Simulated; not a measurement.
**Ta₂Si: two normal modes frozen in**

Computed with an electronic-structure code (DFT PBE, scalar-relativistic, plane waves, PAW, unless a step's input says otherwise).

## (1) Starting point

It takes space group I4/mcm (No. 140, tetragonal). Conventional cell: a = 6.176 Å, b = 6.176 Å, c = 5.047 Å, α = 90.00°, β = 90.00°, γ = 90.00°. Ta (site symmetry m2m) has 4 Si at 2.63 Å and 3 Ta at 2.86 to 2.94 Å as nearest neighbours. Si (site symmetry 422) has 2 Si at 2.52 Å and 8 Ta at 2.63 Å as nearest neighbours.

As a file:

```cif
data_structure
_symmetry_space_group_name_H-M 'P 1'
_symmetry_Int_Tables_number 1
_cell_length_a 5.0435
_cell_length_b 5.0435
_cell_length_c 5.0435
_cell_angle_alpha 104.499
_cell_angle_beta 104.499
_cell_angle_gamma 119.951
_cell_volume 96.24
loop_
_atom_site_label
_atom_site_type_symbol
_atom_site_fract_x
_atom_site_fract_y
_atom_site_fract_z
_atom_site_occupancy
Ta1 Ta 0.66359 0.83641 0.50000 1
Ta2 Ta 0.83641 0.33641 0.17281 1
Ta3 Ta 0.33641 0.16359 0.50000 1
Ta4 Ta 0.16359 0.66359 0.82719 1
Si1 Si 0.25000 0.25000 0.00000 1
Si2 Si 0.75000 0.75000 0.00000 1
```

The structure comes from the Materials Project (structure only). Such an entry need not be the stable form.

## (6) Setting up the map

The energy is mapped over two normal modes frozen in (zone-centre modes of the cell shown).

First coordinate, amplitude of mode 4 (104 cm⁻¹), largest displacement: 11 values from −0.172 Å. Second coordinate, amplitude of mode 10 (158 cm⁻¹), largest displacement: 11 values from −0.060 Å.

Nothing else is relaxed (the cell and all other modes fixed). Energies count from the relaxed high-symmetry cell. Points are written as (first, second).

Displacement patterns for an amplitude of 1 (Å):

```tsv
atom	x1	y1	z1	x2	y2	z2
Ta1	0.707	0.707	0.000	0.707	0.707	0.000
Ta2	-0.707	0.707	0.000	0.707	-0.707	0.000
Ta3	-0.707	-0.707	0.000	-0.707	-0.707	0.000
Ta4	0.707	-0.707	0.000	-0.707	0.707	0.000
Si5	0.000	0.000	0.818	0.000	0.000	0.000
Si6	0.000	0.000	-0.818	0.000	0.000	0.000
```

(The set-up runs are not shown.)

## (7) The run at (−0.172 Å, −0.036 Å)

The input, input.yaml:

```yaml
crystal:
  lattice:
    - [-3.0963298094, 3.0963298094, 2.5412554954]
    - [3.0963298094, -3.0963298094, 2.5412554954]
    - [3.0963298094, 3.0963298094, -2.5412554954]
  atoms:
    - { symbol: Ta, position: [0.6395655213, 0.8129336569, 0.4524991782] }
    - { symbol: Ta, position: [0.821154953, 0.3522131826, 0.1733681356] }
    - { symbol: Ta, position: [0.3604344787, 0.1870663431, 0.5475008218] }
    - { symbol: Ta, position: [0.178845047, 0.6477868174, 0.8266318644] }
    - { symbol: Si, position: [0.2223129171, 0.2223129171, 0.0] }
    - { symbol: Si, position: [0.7776870829, 0.7776870829, 0.0] }
basis:
  ecutwfc: 420
kpoints:
  mp_grid: { grid: [10, 10, 10] }
hamiltonian:
  xc: pbe
scf:
  occupations: { method: gaussian, width: 0.15 }
output:
  forces: true
  stress: true
  eigenvalues: true
```

Run with:

```
$ dft run input.yaml --threads 4 --pin off --max-ram 8192MiB --backend cpu --events-out ev --progress --plain --runs-dir out
```

Q: Estimate wall time and peak memory on 4 threads of Arm Neoverse V1, shared host.

About 13 s, with a peak of 0.91 GiB.
